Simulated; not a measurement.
# WS2: a test of stability by relaxation, part 2 of 2

This session takes WS2 and sets out to disturb the structure and relax it again.

DFT PBEsol, scalar-relativistic, plane waves, PAW.

**5. Relaxation of the disturbed structure**

The COD entry's cell or inner coordinates are ideal or old and differ from later refinements, so a difference from it is no clean test against experiment.

Input file input.yaml:

```yaml
crystal:
  lattice:
    - [3.146131383, 0.0, 0.0]
    - [-1.5730656915, 2.7246297013, 0.0]
    - [0.0, 0.0, 12.6917301513]
  atoms:
    - { symbol: W, position: [0.3311287188, 0.6882696721, 0.2529960733] }
    - { symbol: W, position: [0.6636281746, 0.3273977036, 0.7443579058] }
    - { symbol: S, position: [0.3229812273, 0.6695256851, 0.6350365621] }
    - { symbol: S, position: [0.6856106052, 0.3301457166, 0.1198427851] }
    - { symbol: S, position: [0.338562981, 0.6511010896, 0.875644286] }
    - { symbol: S, position: [0.6580882931, 0.3335601329, 0.3721223876] }
basis:
  ecutwfc: 420
kpoints:
  mp_grid: { grid: [12, 12, 2] }
hamiltonian:
  xc: pbesol
scf:
  occupations: { method: gaussian, width: 0.05 }
output:
  forces: true
  stress: true
  eigenvalues: true
relax:
  adjacent_minimum: "off"
  f_tol: 0.01
  max_steps: 80
  cell: { stress_tol: 0.1 }
```

Started as:

```console
dft run input.yaml --threads 1 --pin off --max-ram 2560MiB --backend cpu --events-out ev --progress --plain --runs-dir out
```

Output:

```text
Warning: RAYON_NUM_THREADS=1 ignored (pool sized by the plan → 1); use --threads N
Engine: dft, aarch64-unknown-linux-gnu
Pseudopotentials: kind: paw
Pseudopotential: W, paw, valence charge 14, recommended cutoff 420 eV (normal), W.paw
Pseudopotential: S, paw, valence charge 6, recommended cutoff 420 eV (normal), S.paw
Functional definition: PBEsol
  exchange = pbesol_x
  correlation = pbesol_c
Crystal: 6 atoms, lattice volume = 108.794 Å³
Basis set: ecut = 420 eV, 2107 PW (Γ), exchange–correlation on 48×48×180 points (8 copies of the dense FFT grid, shifted against one another)
Bands: 32, of which v1, the nominal top of the filled ones, is band 26 counted from 1 (25 counted from 0)
Symmetry: 1 space group operations
Space group: P1 (ITA 1), of the structure as read, at distance tolerance 4.8e-5 Å
k-points: 148 of 288 (time reversal used)
Non-local potential: W, projectors of the file, l = 0: 3, l = 1: 2, l = 2: 2, l = 3: 1
Non-local potential: S, projectors of the file, l = 0: 2, l = 1: 2, l = 2: 2
PAW form: soft (Blöchl's): semilocal exchange-correlation on the pseudo side does not see the compensation charge
PAW frozen core: W, regenerated for the run's functional, and the local potential with it (the file was generated under x = pbe(κ = 0.804, μ = 0.2195149727645171), c = pbe(β = 0.06672455060314922))
PAW frozen core: S, regenerated for the run's functional, and the local potential with it (the file was generated under x = pbe(κ = 0.804, μ = 0.2195149727645171), c = pbe(β = 0.06672455060314922))
PAW one-centre angular grid: W, 590 points (default); XC on 64 Gauss nodes
PAW one-centre angular grid: S, 110 points (default); XC on 64 Gauss nodes
Initial density: superposition of atomic densities (neutral atoms: chi_scale 0, normalization atom), corrected by the library's trained network
Initial wavefunctions: pseudopotential atomic-orbital guess
Functional: x = pbesol(κ = 0.804, μ = 0.12345679012345678), c = pbesol(β = 0.046)
SCF iter   1: F=—  HF=-24057.548834 eV  |F-HF|=—  |Δ(HF+E_count)|=         —  Δρ=8.96e-3  dr2=2.54e-1  ethr=1.77e-3  ⟨swp⟩=6.3  Hψ=22264  notcnv=0
preconditioner: auto → Resta (q_TF=auto, 2.412 Å⁻¹)  ε∞=7.5  [insulator: Δε(μ)=0.704 eV  Ē_g=8.378 eV  σ=0.050 eV  W_gap=1.00  n_scr=26 (ndim 8)  ℏωp=21.4 eV  f_vac=0.030  D(μ)=0.00/eV (n_scr^D=0)  ε∞_Penn≈7.5]
SCF iter   2: F=—  HF=-24057.523433 eV  |F-HF|=—  |Δ(HF+E_count)|=   2.54e-2  Δρ=3.57e-3  dr2=1.28e-2  ethr=4.89e-4  ⟨swp⟩=2.1  Hψ=6666  notcnv=0  defer=206
SCF iter   3: F=—  HF=-24057.523874 eV  |F-HF|=—  |Δ(HF+E_count)|=   4.41e-4  Δρ=2.04e-3  dr2=2.66e-3  ethr=2.46e-5  ⟨swp⟩=2.1  Hψ=5826  notcnv=0  defer=206
SCF iter   4: F=—  HF=-24057.524694 eV  |F-HF|=—  |Δ(HF+E_count)|=   8.20e-4  Δρ=3.23e-4  dr2=1.66e-4  ethr=5.12e-6  ⟨swp⟩=2.0  Hψ=6602  notcnv=0  defer=206
SCF iter   5: F=—  HF=-24057.524707 eV  |F-HF|=—  |Δ(HF+E_count)|=   1.32e-5  Δρ=1.16e-4  dr2=4.24e-5  ethr=3.20e-7  ⟨swp⟩=2.0  Hψ=7126  notcnv=0  defer=206
SCF iter   6: F=—  HF=-24057.524711 eV  |F-HF|=—  |Δ(HF+E_count)|=   3.96e-6  Δρ=4.89e-5  dr2=5.83e-6  ethr=8.15e-8  ⟨swp⟩=2.0  Hψ=6607  notcnv=0  defer=206
SCF iter   7: F=—  HF=-24057.524712 eV  |F-HF|=—  |Δ(HF+E_count)|=   8.30e-7  Δρ=2.44e-5  dr2=1.34e-6  ethr=1.12e-8  ⟨swp⟩=2.0  Hψ=6719  notcnv=0  defer=206
SCF iter   8: F=—  HF=-24057.524712 eV  |F-HF|=—  |Δ(HF+E_count)|=   2.08e-7  Δρ=9.43e-6  dr2=3.07e-7  ethr=2.57e-9  ⟨swp⟩=2.0  Hψ=6827  notcnv=0  defer=206
SCF iter   9: F=-24057.524712 eV  HF=-24057.524712 eV  |F-HF|=3.13e-9  |Δ(HF+E_count)|=   6.94e-8  Δρ=2.77e-6  dr2=1.64e-8  ethr=1.92e-10  ⟨swp⟩=10.7  Hψ=21248  notcnv=0
SCF 1 converged in 9 iterations: F = -24057.524712 eV  dr2 = 1.64e-8
relax step   1: F+E_penalty+E_count = -24057.52471208 eV  Δ(F+E_penalty+E_count) = +0.000e0 eV  max|allowed force component| = 4.961e0 eV/Å  Δτ_max = 0.0000 Å  P = +2.308 GPa  Ω = 108.794 Å³  (9 SCF iters, dr2 threshold 1.00e-7 eV, accepted)
Crystal: 6 atoms, lattice volume = 107.658 Å³
Basis set: ecut = 420 eV, 2087 PW (Γ), exchange–correlation on 48×48×180 points (8 copies of the dense FFT grid, shifted against one another)
Initial density: handed on by an earlier stage of this run
Initial wavefunctions: those handed on with the density
iter 1 solved again at ethr=6.59e-4 eV; its pass at ethr=3.10e-3 eV (dr2=3.43e-1 eV) is discarded
SCF iter   1: F=—  HF=-24058.093078 eV  |F-HF|=—  |Δ(HF+E_count)|=         —  Δρ=1.23e-2  dr2=3.56e-1  ethr=6.59e-4  ⟨swp⟩=1.0  Hψ=28715  notcnv=0
preconditioner: auto → Resta (q_TF=auto, 2.417 Å⁻¹)  ε∞=7.3  [insulator: Δε(μ)=1.063 eV  Ē_g=8.547 eV  σ=0.050 eV  W_gap=1.00  n_scr=26 (ndim 8)  ℏωp=21.5 eV  f_vac=0.021  D(μ)=0.00/eV (n_scr^D=0)  ε∞_Penn≈7.3]
SCF iter   2: F=—  HF=-24058.044624 eV  |F-HF|=—  |Δ(HF+E_count)|=   4.85e-2  Δρ=6.45e-3  dr2=3.15e-2  ethr=6.59e-4  ⟨swp⟩=2.4  Hψ=6757  notcnv=0
SCF iter   3: F=—  HF=-24058.037848 eV  |F-HF|=—  |Δ(HF+E_count)|=   6.78e-3  Δρ=3.14e-3  dr2=7.89e-3  ethr=6.07e-5  ⟨swp⟩=2.3  Hψ=6682  notcnv=0  defer=2
SCF iter   4: F=—  HF=-24058.035925 eV  |F-HF|=—  |Δ(HF+E_count)|=   1.92e-3  Δρ=4.05e-4  dr2=4.86e-4  ethr=1.52e-5  ⟨swp⟩=2.3  Hψ=7727  notcnv=0  defer=2
SCF iter   5: F=—  HF=-24058.035867 eV  |F-HF|=—  |Δ(HF+E_count)|=   5.86e-5  Δρ=2.19e-4  dr2=1.78e-4  ethr=9.34e-7  ⟨swp⟩=2.1  Hψ=6624  notcnv=0  defer=3
SCF iter   6: F=—  HF=-24058.035833 eV  |F-HF|=—  |Δ(HF+E_count)|=   3.35e-5  Δρ=7.45e-5  dr2=2.32e-5  ethr=3.43e-7  ⟨swp⟩=2.0  Hψ=6362  notcnv=0  defer=3
SCF iter   7: F=—  HF=-24058.035828 eV  |F-HF|=—  |Δ(HF+E_count)|=   5.41e-6  Δρ=3.26e-5  dr2=3.56e-6  ethr=4.45e-8  ⟨swp⟩=2.0  Hψ=6804  notcnv=0  defer=4
SCF iter   8: F=—  HF=-24058.035827 eV  |F-HF|=—  |Δ(HF+E_count)|=   5.62e-7  Δρ=1.58e-5  dr2=6.64e-7  ethr=1.15e-9  ⟨swp⟩=7.4  Hψ=21858  notcnv=0
SCF iter   9: F=-24058.035827 eV  HF=-24058.035827 eV  |F-HF|=7.81e-8  |Δ(HF+E_count)|=   4.40e-8  Δρ=6.93e-6  dr2=1.23e-7  ethr=1.15e-9  ⟨swp⟩=5.0  Hψ=16600  notcnv=0
SCF 2 converged in 9 iterations: F = -24058.035827 eV  dr2 = 1.23e-7
relax step   2: F+E_penalty+E_count = -24058.03582726 eV  Δ(F+E_penalty+E_count) = -5.111e-1 eV  max|allowed force component| = 1.425e0 eV/Å  Δτ_max = 0.1705 Å  P = +2.717 GPa  Ω = 107.658 Å³  energy of the carried Pulay correction = +1.822e-4 eV  (9 SCF iters, dr2 threshold 6.00e-7 eV, accepted)
Crystal: 6 atoms, lattice volume = 108.853 Å³
Basis set: ecut = 420 eV, 2115 PW (Γ), exchange–correlation on 48×48×180 points (8 copies of the dense FFT grid, shifted against one another)
iter 1 solved again at ethr=6.53e-5 eV; its pass at ethr=3.10e-3 eV (dr2=3.39e-2 eV) is discarded
SCF iter   1: F=—  HF=-24058.166082 eV  |F-HF|=—  |Δ(HF+E_count)|=         —  Δρ=4.43e-3  dr2=3.09e-2  ethr=6.53e-5  ⟨swp⟩=1.5  Hψ=25971  notcnv=0
preconditioner: auto → Resta (q_TF=auto, 2.412 Å⁻¹)  ε∞=7.3  [insulator: Δε(μ)=1.097 eV  Ē_g=8.489 eV  σ=0.050 eV  W_gap=1.00  n_scr=26 (ndim 8)  ℏωp=21.4 eV  f_vac=0.022  D(μ)=0.00/eV (n_scr^D=0)  ε∞_Penn≈7.3]
SCF iter   2: F=—  HF=-24058.160994 eV  |F-HF|=—  |Δ(HF+E_count)|=   5.09e-3  Δρ=2.31e-3  dr2=4.02e-3  ethr=5.95e-5  ⟨swp⟩=2.0  Hψ=6127  notcnv=0
SCF iter   3: F=—  HF=-24058.160009 eV  |F-HF|=—  |Δ(HF+E_count)|=   9.85e-4  Δρ=9.71e-4  dr2=9.16e-4  ethr=7.73e-6  ⟨swp⟩=2.5  Hψ=7128  notcnv=0
SCF iter   4: F=—  HF=-24058.159811 eV  |F-HF|=—  |Δ(HF+E_count)|=   1.98e-4  Δρ=1.23e-4  dr2=4.36e-5  ethr=1.76e-6  ⟨swp⟩=2.3  Hψ=7279  notcnv=0
SCF iter   5: F=—  HF=-24058.159765 eV  |F-HF|=—  |Δ(HF+E_count)|=   4.60e-5  Δρ=6.21e-5  dr2=1.54e-5  ethr=8.39e-8  ⟨swp⟩=2.0  Hψ=6857  notcnv=0
SCF iter   6: F=—  HF=-24058.159762 eV  |F-HF|=—  |Δ(HF+E_count)|=   2.55e-6  Δρ=2.48e-5  dr2=3.33e-6  ethr=2.96e-8  ⟨swp⟩=2.0  Hψ=6246  notcnv=0
SCF iter   7: F=-24058.159761 eV  HF=-24058.159762 eV  |F-HF|=2.83e-7  |Δ(HF+E_count)|=   5.84e-7  Δρ=1.01e-5  dr2=3.69e-7  ethr=1.15e-9  ⟨swp⟩=4.9  Hψ=20050  notcnv=0
SCF 3 converged in 7 iterations: F = -24058.159761 eV  dr2 = 3.69e-7
relax step   3: F+E_penalty+E_count = -24058.15976144 eV  Δ(F+E_penalty+E_count) = -1.239e-1 eV  max|allowed force component| = 1.685e-2 eV/Å  Δτ_max = 0.0579 Å  P = +0.072 GPa  Ω = 108.853 Å³  energy of the carried Pulay correction = -9.377e-6 eV  (7 SCF iters, dr2 threshold 6.00e-7 eV, accepted)
Crystal: 6 atoms, lattice volume = 108.830 Å³
Basis set: ecut = 420 eV, 2109 PW (Γ), exchange–correlation on 48×48×180 points (8 copies of the dense FFT grid, shifted against one another)
iter 1 solved again at ethr=1.18e-6 eV; its pass at ethr=3.10e-3 eV (dr2=6.16e-4 eV) is discarded
SCF iter   1: F=—  HF=-24058.159944 eV  |F-HF|=—  |Δ(HF+E_count)|=         —  Δρ=8.01e-4  dr2=6.11e-4  ethr=1.18e-6  ⟨swp⟩=3.1  Hψ=26569  notcnv=0
preconditioner: auto → Resta (q_TF=auto, 2.412 Å⁻¹)  ε∞=7.3  [insulator: Δε(μ)=1.101 eV  Ē_g=8.478 eV  σ=0.050 eV  W_gap=1.00  n_scr=26 (ndim 8)  ℏωp=21.4 eV  f_vac=0.022  D(μ)=0.00/eV (n_scr^D=0)  ε∞_Penn≈7.3]
SCF iter   2: F=—  HF=-24058.159872 eV  |F-HF|=—  |Δ(HF+E_count)|=   7.20e-5  Δρ=4.05e-4  dr2=8.32e-5  ethr=1.18e-6  ⟨swp⟩=1.7  Hψ=4987  notcnv=0
SCF iter   3: F=—  HF=-24058.159820 eV  |F-HF|=—  |Δ(HF+E_count)|=   5.20e-5  Δρ=1.52e-4  dr2=1.42e-5  ethr=1.60e-7  ⟨swp⟩=1.6  Hψ=5702  notcnv=0
SCF iter   4: F=—  HF=-24058.159819 eV  |F-HF|=—  |Δ(HF+E_count)|=   1.31e-6  Δρ=1.47e-5  dr2=2.77e-7  ethr=2.72e-8  ⟨swp⟩=2.6  Hψ=8097  notcnv=0
SCF iter   5: F=-24058.159819 eV  HF=-24058.159819 eV  |F-HF|=4.15e-10  |Δ(HF+E_count)|=   8.68e-8  Δρ=3.31e-6  dr2=3.72e-8  ethr=1.12e-10  ⟨swp⟩=6.0  Hψ=19575  notcnv=0
SCF 4 converged in 5 iterations: F = -24058.159819 eV  dr2 = 3.72e-8
relax step   4: F+E_penalty+E_count = -24058.15981890 eV  Δ(F+E_penalty+E_count) = -5.746e-5 eV  max|allowed force component| = 6.768e-3 eV/Å  Δτ_max = 0.0080 Å  P = +0.021 GPa  Ω = 108.830 Å³  energy of the carried Pulay correction = -5.714e-6 eV  (5 SCF iters, dr2 threshold 5.84e-8 eV, accepted)
Initial wavefunctions: pseudopotential atomic-orbital guess (no wavefunctions were taken with the density)
iter 1 solved again at ethr=2.33e-7 eV; its pass at ethr=3.10e-3 eV (dr2=1.21e-4 eV) is discarded
SCF iter   1: F=—  HF=-24058.159861 eV  |F-HF|=—  |Δ(HF+E_count)|=         —  Δρ=1.27e-5  dr2=4.15e-8  ethr=2.33e-7  ⟨swp⟩=3.2  Hψ=35078  notcnv=0
eigensolver tolerance schedule: the retry pair's looser diagonalisation over-reported the residual by 2920.22 of it (diagonalisation noise at 0.28 of the residual, at the tolerance the schedule requests for it); recorded, not acted on — ethr = c·dr2/N_el stays at c = 1.0e-1
SCF iter   2: F=—  HF=-24058.159822 eV  |F-HF|=—  |Δ(HF+E_count)|=   3.92e-5  Δρ=6.62e-6  dr2=1.77e-8  ethr=7.99e-11  ⟨swp⟩=3.3  Hψ=11139  notcnv=0
SCF iter   3: F=—  HF=-24058.159822 eV  |F-HF|=—  |Δ(HF+E_count)|=   3.45e-7  Δρ=1.29e-6  dr2=6.32e-9  ethr=3.40e-11  ⟨swp⟩=2.0  Hψ=6819  notcnv=0
SCF iter   4: F=—  HF=-24058.159822 eV  |F-HF|=—  |Δ(HF+E_count)|=   7.08e-9  Δρ=1.18e-6  dr2=5.60e-10  ethr=1.22e-11  ⟨swp⟩=2.0  Hψ=6798  notcnv=0
SCF iter   5: F=-24058.159822 eV  HF=-24058.159822 eV  |F-HF|=1.03e-9  |Δ(HF+E_count)|=   7.94e-9  Δρ=4.29e-7  dr2=1.49e-10  ethr=1.00e-12  ⟨swp⟩=5.7  Hψ=18753  notcnv=0
SCF 5 converged in 5 iterations: F = -24058.159822 eV  dr2 = 1.49e-10
relax step   5: F+E_penalty+E_count = -24058.15982204 eV  Δ(F+E_penalty+E_count) = -3.134e-6 eV  max|allowed force component| = 6.764e-3 eV/Å  Δτ_max = 0.0000 Å  P = +0.021 GPa  Ω = 108.830 Å³  stress off target by 5.78e-2 GPa  SCF on the basis re-selected at this cell (its energy is not comparable with the rows above)  (5 SCF iters)
basis re-selected at this cell: Δ(F+E_penalty+E_count) = -3.134e-6 eV, ΔP = -0.000 GPa vs the last step (what re-selecting the basis moved, of the pressure what is left beyond the Pulay correction that the steps carried, after the strain that the cell walked since its last selection, with what the two solves' SCF thresholds leave and, on support functions, any second-order correction that the steps lacked; it is no measure of the basis error at this ecutwfc). This SCF's stress stands 5.78e-2 GPa from its target on what of the cell is left free (relax.cell.stress_tol is 1.00e-1 GPa) and its largest allowed force component is 6.76e-3 eV/Å (relax.f_tol is 1.00e-2 eV/Å): within both
SCF converged after 5 iterations
Free energy (F): -24058.159822 eV
Harris-Foulkes:  -24058.159822 eV  (|F-HF|=1.03e-9)
Internal energy: -24058.159822 eV  (E = F + TS)
E sigma→0 (E₀):  -24058.159822 eV
Fermi energy:    11.672590 eV
--- Per-component energies (eV) ---
  E_band       = -397.430611
  E_kinetic    = 1333.980466
  E_local      = -3775.302311  (includes V_loc(G=0)·N_el)
  E_nonlocal   = 120.661442
  E_hartree    = 1514.133419
  E_xc         = -917.567027
  E_vxc        = -830.192387  (∫ρ·V_xc dr)
  E_paw        = -19209.061556  (= ΣΔE_a)
  E_vpaw       = -274.844953  (= ΣTr[D̂ρ^β])
  E_aug_tail   = -0.000133  (compensation charges beyond the density's cutoff)
  E_ewald      = -3125.695503
  E_core_change = 0.691382  (= ΣΔE_core)
  E_smearing   = -0.000000  (= −TS)
  E_closure    = 0.000000  (closes the sum)
  Σ components = -24058.159822   (vs F -24058.159822, Δ=0.00e0)
--- Forces (eV/Å), atoms counted from 1 ---
  atom   1  W      0.00398239     0.00200634     0.00236270
  atom   2  W     -0.00676381    -0.00067537    -0.00193093
  atom   3  S      0.00580637     0.00015808     0.00145911
  atom   4  S      0.00105130    -0.00148248     0.00032754
  atom   5  S      0.00076084     0.00037366    -0.00127932
  atom   6  S     -0.00483709    -0.00038023    -0.00093899
  max |Σ_I F_I| component: 1.15e-7 eV/Å
--- Stress (GPa, compression-positive) ---
        0.029071      -0.021850       0.001716
       -0.021850       0.040936       0.005809
        0.001716       0.005809      -0.007646
  P = ⅓ Tr σ = 0.0208 GPa (0.208 kbar)
--- Band table (eV; the first three rows and the last of 148) ---
  k-point 0: bands = ["-63.2455", "-63.2455", "-27.5601", "-27.5601", "-27.3626", "-27.3626", "-27.3621", "-27.3620", "-4.3865", "-4.2299", "-2.7715", "-2.4629", "3.6644", "4.4821", "7.5085", "7.7377", "7.7406", "7.7459", "7.7489", "9.0085", "9.0130", "9.0411", "9.0458", "9.4816", "9.9953", "11.1238", "13.5752", "13.5763", "13.5821", "13.5829", "13.6875", "13.6917"]
  k-point 1: bands = ["-63.2455", "-63.2455", "-27.5601", "-27.5601", "-27.3626", "-27.3626", "-27.3621", "-27.3620", "-4.3151", "-4.3132", "-2.6151", "-2.6118", "4.0245", "4.0311", "7.7415", "7.7420", "7.7445", "7.7450", "8.3054", "8.3142", "9.0246", "9.0250", "9.0288", "9.0300", "10.7912", "10.7980", "13.5726", "13.5737", "13.5752", "13.5761", "13.7533", "13.7549"]
  k-point 2: bands = ["-63.2442", "-63.2442", "-27.5554", "-27.5553", "-27.3885", "-27.3885", "-27.3685", "-27.3684", "-4.2655", "-4.1089", "-2.7220", "-2.4229", "3.8080", "4.6254", "7.3182", "7.4278", "7.4425", "7.8561", "7.8684", "8.4740", "8.8190", "8.8550", "9.0558", "9.7492", "10.0091", "10.9370", "13.4267", "13.4581", "13.5114", "13.5695", "13.5769", "13.7116"]
  k-point 147: bands = ["-63.2254", "-63.2254", "-27.7427", "-27.7427", "-27.4885", "-27.4884", "-27.4523", "-27.4523", "-2.0456", "-2.0446", "-1.8131", "-1.8110", "3.9432", "3.9455", "5.2420", "5.2478", "6.1135", "6.1136", "7.1550", "7.1557", "8.3714", "8.3929", "9.4082", "9.4097", "9.6190", "9.6286", "13.5990", "13.5994", "14.0194", "14.0221", "14.6124", "14.6243"]
--- Relaxed structure (4 steps of the walk, 4 accepted, 1 SCFs on fresh bases) ---
  F+E_penalty+E_count = -24058.15982204 eV   max|allowed force component| = 6.764e-3 eV/Å   (the final SCF, on the basis selected at the relaxed cell)
  cell:  # Å, volume = 108.8299 Å³
    - [3.145832969107021, 0.0004392079274370208, -0.004080367692607035]
    - [-1.5725361193308094, 2.7239554339282117, 0.0016624664464331344]
    - [-0.016460509549117933, -0.0017594637944078324, 12.699256175786202]
  atoms:
    - { symbol: W, position: [0.3330618370658167, 0.6664661060441835, 0.24977959414724887] }
    - { symbol: W, position: [0.6669576125098439, 0.33351904155494827, 0.7502197283212024] }
    - { symbol: S, position: [0.3320729906844223, 0.6666816894669545, 0.626761346646463] }
    - { symbol: S, position: [0.6650816641622163, 0.33303844414899586, 0.12633086934825655] }
    - { symbol: S, position: [0.3349034692585612, 0.6669849136037658, 0.8736723116374525] }
    - { symbol: S, position: [0.6679224263191395, 0.3333098050811524, 0.37323614979937636] }
```

Run time: 4.3 min. Hardware: 1 thread of Arm Neoverse V2, shared host; peak memory 0.63 GiB.

Relaxation path:

| step | E - E(step 1) (eV/cell) | largest force component (eV/Å) | pressure (GPa) | volume (Å³) |
| --- | --- | --- | --- | --- |
| 1 | 0.0000 | 4.9610 | 2.31 | 108.79 |
| 2 | -0.5111 | 1.4252 | 2.72 | 107.66 |
| 3 | -0.6350 | 0.0169 | 0.07 | 108.85 |
| 4 | -0.6351 | 0.0068 | 0.02 | 108.83 |
| 5 | -0.6351 | 0.0068 | 0.02 | 108.83 |

Step 1 is the start. Step 5 repeats the geometry before it on a plane-wave basis chosen anew for that cell, so its energy need not be comparable with the rows above.

|  | before | after | change |
| --- | --- | --- | --- |
| a (Å) | 3.146 | 3.146 | 0.0 % |
| b (Å) | 3.146 | 3.145 | 0.0 % |
| c (Å) | 12.692 | 12.699 | +0.1 % |
| α (°) | 90.00 | 89.94 | -0.1 % |
| β (°) | 90.00 | 90.15 | +0.2 % |
| γ (°) | 120.00 | 119.99 | 0.0 % |
| volume (Å³/atom) | 18.13 | 18.14 | 0.0 % |
| shortest distance (Å) | 2.267 | 2.399 | +5.8 % |
| space group (0.01 Å) | P1 | C2/m | changed |

**6. What came out**

This closing draws on all 2 parts. Changes of volume or cell count from the first structure of part 1.

| quantity | value |
| --- | --- |
| cost of the disturbance | 105.9 meV/atom |
| end of the relaxation, from the reference | +0.0 meV/atom |
| final space group | P6_3/mmc (tolerance 0.05 Å; reference P6_3/mmc) |
| volume change | +0.03 % |

In words: The relaxation returns to the undisturbed structure, within 1.5 meV/atom: a sign of a true local minimum against this disturbance. Spin-orbit coupling is left out, which matters for the bands of W. Layers here are held mostly by dispersion, which this level lacks, so their spacing and the stiffness across them are unreliable there.
